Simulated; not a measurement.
# NbRu3: a listed cell, distorted in several ways

How do energy, forces, pressure and gap of NbRu3 change under moves of single atoms, distortions that keep the symmetry? Each case is one self-consistent run.

Method: DFT PBE, scalar-relativistic, plane waves, PAW.

## Step 1: The structure to begin with

Symmetry: P-6m2, No. 187, hexagonal system. Conventional cell: a = 2.775 Å, b = 2.775 Å, c = 9.013 Å, α = 90.00°, β = 90.00°, γ = 120.00°. Around Nb (site symmetry -6m2) lie 6 Nb at 2.78 Å and 6 Ru at 2.88 Å. Ru (site symmetry -6m2) is surrounded by 12 Ru at 2.66 to 2.78 Å. Ru (site symmetry 3m) has 9 Ru at 2.66 to 2.78 Å and 3 Nb at 2.88 Å as nearest neighbours.

As a file:

```xyz
4
Lattice="2.7751 0.0000 0.0000 -1.3875 2.4033 0.0000 0.0000 0.0000 9.0133" Properties=species:S:1:pos:R:3 pbc="T T T"
Nb    0.0000    0.0000    4.5066
Ru    0.0000    0.0000    0.0000
Ru    0.0000    1.6022    6.8943
Ru    0.0000    1.6022    2.1190
```

The structure comes from the Materials Project (structure only).

## Step 2: A distortion that keeps the symmetry

Against the listed cell: strain xx, yy, zz, yz, xz, xy = +1.1, +1.1, -1.9, +0.0, +0.0, +0.0 %; atoms moved by 0.25 Å root mean square, at most 0.35 Å.

Contents of input.yaml:

```yaml
crystal:
  lattice:
    - [2.8059191426, 0.0, 0.0]
    - [-1.4029595713, 2.4299972586, 0.0]
    - [0.0, 0.0, 8.843096519]
  atoms:
    - { symbol: Nb, position: [0.0, 0.0, 0.5] }
    - { symbol: Ru, position: [0.0, 0.0, 0.0] }
    - { symbol: Ru, position: [0.33333333, 0.66666667, 0.7256801132] }
    - { symbol: Ru, position: [0.33333333, 0.66666667, 0.2743198868] }
basis:
  ecutwfc: 420
kpoints:
  mp_grid: { grid: [18, 18, 6] }
hamiltonian:
  xc: pbe
scf:
  occupations: { method: gaussian, width: 0.1 }
output:
  forces: true
  stress: true
  eigenvalues: true
  populations: true
```

Started as:

```bash
$ dft run input.yaml --threads 1 --pin off --max-ram 1331MiB --backend cpu --events-out ev --progress --plain --runs-dir out
```

Log (excerpt; [...] marks lines left out):

```text
Warning: RAYON_NUM_THREADS=1 ignored (pool sized by the plan → 1); use --threads N
[...]
Pseudopotentials: kind: paw
Pseudopotential: Nb, paw, valence charge 13, recommended cutoff 420 eV (normal), Nb.paw
Pseudopotential: Ru, paw, valence charge 16, recommended cutoff 420 eV (normal), Ru.paw
Functional definition: PBE
[...]
Crystal: 4 atoms, lattice volume = 60.296 Å³
Basis set: ecut = 420 eV, 1181 PW (Γ), exchange–correlation on 40×40×120 points (8 copies of the dense FFT grid, shifted against one another)
Bands: 37, of which v1, the nominal top of the filled ones, is band 31 counted from 1 (30 counted from 0)
Symmetry: 12 space group operations
Space group: P-6m2 (ITA 187), of the structure as read, at distance tolerance 3.9e-5 Å
k-points: 148 of 1944 (time reversal used)
[...]
SCF iter   1: F=—  HF=-22187.011217 eV  |F-HF|=—  |Δ(HF+E_count)|=         —  Δρ=2.61e-2  dr2=3.16e0  ethr=1.77e-3  ⟨swp⟩=5.1  Hψ=18202  notcnv=0
[...]
SCF iter   7: F=-22186.920214 eV  HF=-22186.920215 eV  |F-HF|=3.23e-8  |Δ(HF+E_count)|=   3.19e-8  Δρ=8.36e-6  dr2=5.34e-8  ethr=1.64e-10  ⟨swp⟩=6.9  Hψ=21303  notcnv=0
[...]
SCF converged after 7 iterations
Free energy (F): -22186.920214 eV
[...]
E sigma→0 (E₀):  -22186.909121 eV
Entropy (-TS):   -0.022186 eV (-5.547 meV/atom)
Fermi energy:    20.893781 eV
[...]
--- Forces (eV/Å), atoms counted from 1 ---
  atom   1  Nb     0.00000000     0.00000000    -0.00000000
  atom   2  Ru    -0.00000000    -0.00000000     0.00000000
  atom   3  Ru     0.00000000    -0.00000000     3.26451550
  atom   4  Ru     0.00000000    -0.00000000    -3.26451550
[...]
--- Stress (GPa, compression-positive) ---
        5.944595       0.000000      -0.000000
        0.000000       5.944595      -0.000000
       -0.000000      -0.000000       3.968774
  P = ⅓ Tr σ = 5.2860 GPa (52.860 kbar)
--- Band table (eV; the first three rows and the last of 148) ---
[...]
--- Löwdin populations: 4 sites ---
  site symbol       q [e]
     0     Nb     12.9340
     1     Ru     15.9262
     2     Ru     15.9336
     3     Ru     15.9336
  spilling = 0.004468 (of n_electrons = 61.000000)
```

It took 57 s on 1 thread of an Arm CPU, shared host; peak memory 0.47 GiB.

By site:

| atom | Löwdin electrons |
| --- | --- |
| Nb1 | 12.93 |
| Ru2 | 15.93 |
| Ru3 | 15.93 |
| Ru4 | 15.93 |

The Löwdin counts miss 0.27 of the 61 electrons, which the atomic orbitals do not span, so they are no charges.

## Step 3: One atom moved

The change: atom 4 (Ru) moved by 0.09 Å.

Contents of input.yaml:

```yaml
crystal:
  lattice:
    - [2.7750604702, 0.0, 0.0]
    - [-1.3875302351, 2.4032728643, 0.0]
    - [0.0, 0.0, 9.013267]
  atoms:
    - { symbol: Nb, position: [0.0, 0.0, 0.5] }
    - { symbol: Ru, position: [0.0, 0.0, 0.0] }
    - { symbol: Ru, position: [0.33333333, 0.66666667, 0.764906] }
    - { symbol: Ru, position: [0.3127493361, 0.6292967977, 0.2353891205] }
basis:
  ecutwfc: 420
kpoints:
  mp_grid: { grid: [15, 15, 4] }
hamiltonian:
  xc: pbe
scf:
  occupations: { method: gaussian, width: 0.1 }
output:
  forces: true
  stress: true
  eigenvalues: true
  populations: true
  write_density: true
  write_potential: true
  elf: true
  volumetric_format: npy
```

Started as:

```bash
$ dft run input.yaml --threads 1 --pin off --max-ram 1331MiB --backend cpu --events-out ev --progress --plain --runs-dir out
```

Log (excerpt; [...] marks lines left out):

```text
Warning: RAYON_NUM_THREADS=1 ignored (pool sized by the plan → 1); use --threads N
[...]
[... 4 set-up lines as earlier in the session ...]
[...]
Crystal: 4 atoms, lattice volume = 60.112 Å³
Basis set: ecut = 420 eV, 1195 PW (Γ), exchange–correlation on 40×40×128 points (8 copies of the dense FFT grid, shifted against one another)
Bands: 37, of which v1, the nominal top of the filled ones, is band 31 counted from 1 (30 counted from 0)
Symmetry: 1 space group operations
Space group: P1 (ITA 1), of the structure as read, at distance tolerance 3.9e-5 Å
k-points: 451 of 900 (time reversal used)
[...]
SCF converged after 7 iterations
Free energy (F): -22188.153243 eV
[...]
E sigma→0 (E₀):  -22188.140479 eV
Entropy (-TS):   -0.025529 eV (-6.382 meV/atom)
Fermi energy:    21.156257 eV
[...]
--- Forces (eV/Å), atoms counted from 1 ---
  atom   1  Nb    -0.00230777    -0.02212221    -0.00117863
  atom   2  Ru    -0.01863286    -0.32562568    -0.01649689
  atom   3  Ru     0.00491106     0.06704513     0.11663283
  atom   4  Ru     0.01602956     0.28070251    -0.09895944
[...]
--- Stress (GPa, compression-positive) ---
       -3.648765      -0.030013       0.072696
       -0.030013      -2.864034       1.476408
        0.072696       1.476407      -2.771025
  P = ⅓ Tr σ = -3.0946 GPa (-30.946 kbar)
--- Band table (eV; the first three rows and the last of 451) ---
[...]
--- Löwdin populations: 4 sites ---
  site symbol       q [e]
     0     Nb     12.9481
     1     Ru     15.9009
     2     Ru     15.9168
     3     Ru     15.9173
  spilling = 0.005196 (of n_electrons = 61.000000)
```

It took 3.2 min on 1 thread of an Arm CPU, shared host; peak memory 0.86 GiB.

By site:

```csv
atom,Löwdin electrons
Nb1,12.95
Ru2,15.90
Ru3,15.92
Ru4,15.92
```

The Löwdin counts miss 0.32 of the 61 electrons, which the atomic orbitals do not span, so they are no charges.

Density in a lattice plane of the grid's cell (edges 2.78 and 9.01 Å, at 0.000 of the third edge), which holds Nb and Ru.

Values in e/Å³, 12 rows by 6 columns:
```
 2.47  1.31  0.41  0.27  0.41  1.31
 0.30  0.33  0.48  0.65  0.48  0.33
 0.27  0.37  0.91  1.67  0.90  0.37
 0.25  0.26  0.31  0.36  0.31  0.26
 2.04  1.09  0.34  0.25  0.34  1.09
 4.31  4.56  1.04  0.33  1.04  4.56
 2.04  1.09  0.33  0.24  0.33  1.09
 0.25  0.25  0.28  0.31  0.28  0.25
 0.27  0.34  0.65  1.03  0.64  0.34
 0.30  0.32  0.40  0.49  0.40  0.32
 2.47  1.30  0.40  0.26  0.40  1.30
10.09  6.97  1.11  0.34  1.11  6.97
```
Columns run along the first of these edges and rows up along the second, over one cell in 6 and 12 even steps from the bottom left corner. Atoms in the plane (fractional): Nb at (0.00, 0.50), Ru at (0.00, 0.00).

ELF in the same plane.

Values, 12 rows by 6 columns:
```
0.50 0.38 0.25 0.30 0.25 0.38
0.33 0.30 0.24 0.26 0.24 0.30
0.32 0.25 0.32 0.45 0.32 0.25
0.33 0.32 0.27 0.23 0.27 0.32
0.69 0.44 0.18 0.33 0.18 0.44
0.06 0.70 0.43 0.25 0.43 0.70
0.69 0.44 0.17 0.31 0.17 0.44
0.33 0.32 0.27 0.22 0.27 0.32
0.31 0.27 0.26 0.34 0.26 0.27
0.33 0.31 0.23 0.22 0.23 0.31
0.50 0.38 0.24 0.29 0.24 0.38
0.14 0.64 0.34 0.30 0.34 0.64
```
Columns run along the first of these edges and rows up along the second, over one cell in 6 and 12 even steps from the bottom left corner. Atoms in the plane (fractional): Nb at (0.00, 0.50), Ru at (0.00, 0.00).

Both are smooth fields of the valence electrons: close to the nuclei they are not physical.

Outside the cores ELF peaks at 0.51 between the atoms, 1.6 Å from Ru.

## Step 4: All points side by side

```
step                                  case  energy (meV/atom)  pressure (GPa)  largest force (eV/Å)  gap on the mesh (eV)
   2  a distortion that keeps the symmetry               +0.0             5.3                  3.26                  0.00
   3                        one atom moved            -307.8*            -3.1                  0.33                  0.00
```

Energies are counted from step 2, with the smearing taken to zero; a star marks another k mesh, which can shift energies by itself, so starred rows don't rank against the others. A gap of 0.00 means none on the mesh at this level.

**Reading.** Among the distorted cells of the listed formula and level the largest force, 3.26 eV/Å, comes in step 2, shared by 2 atoms. The distorted cells of the listed formula and level show no gap on the mesh.
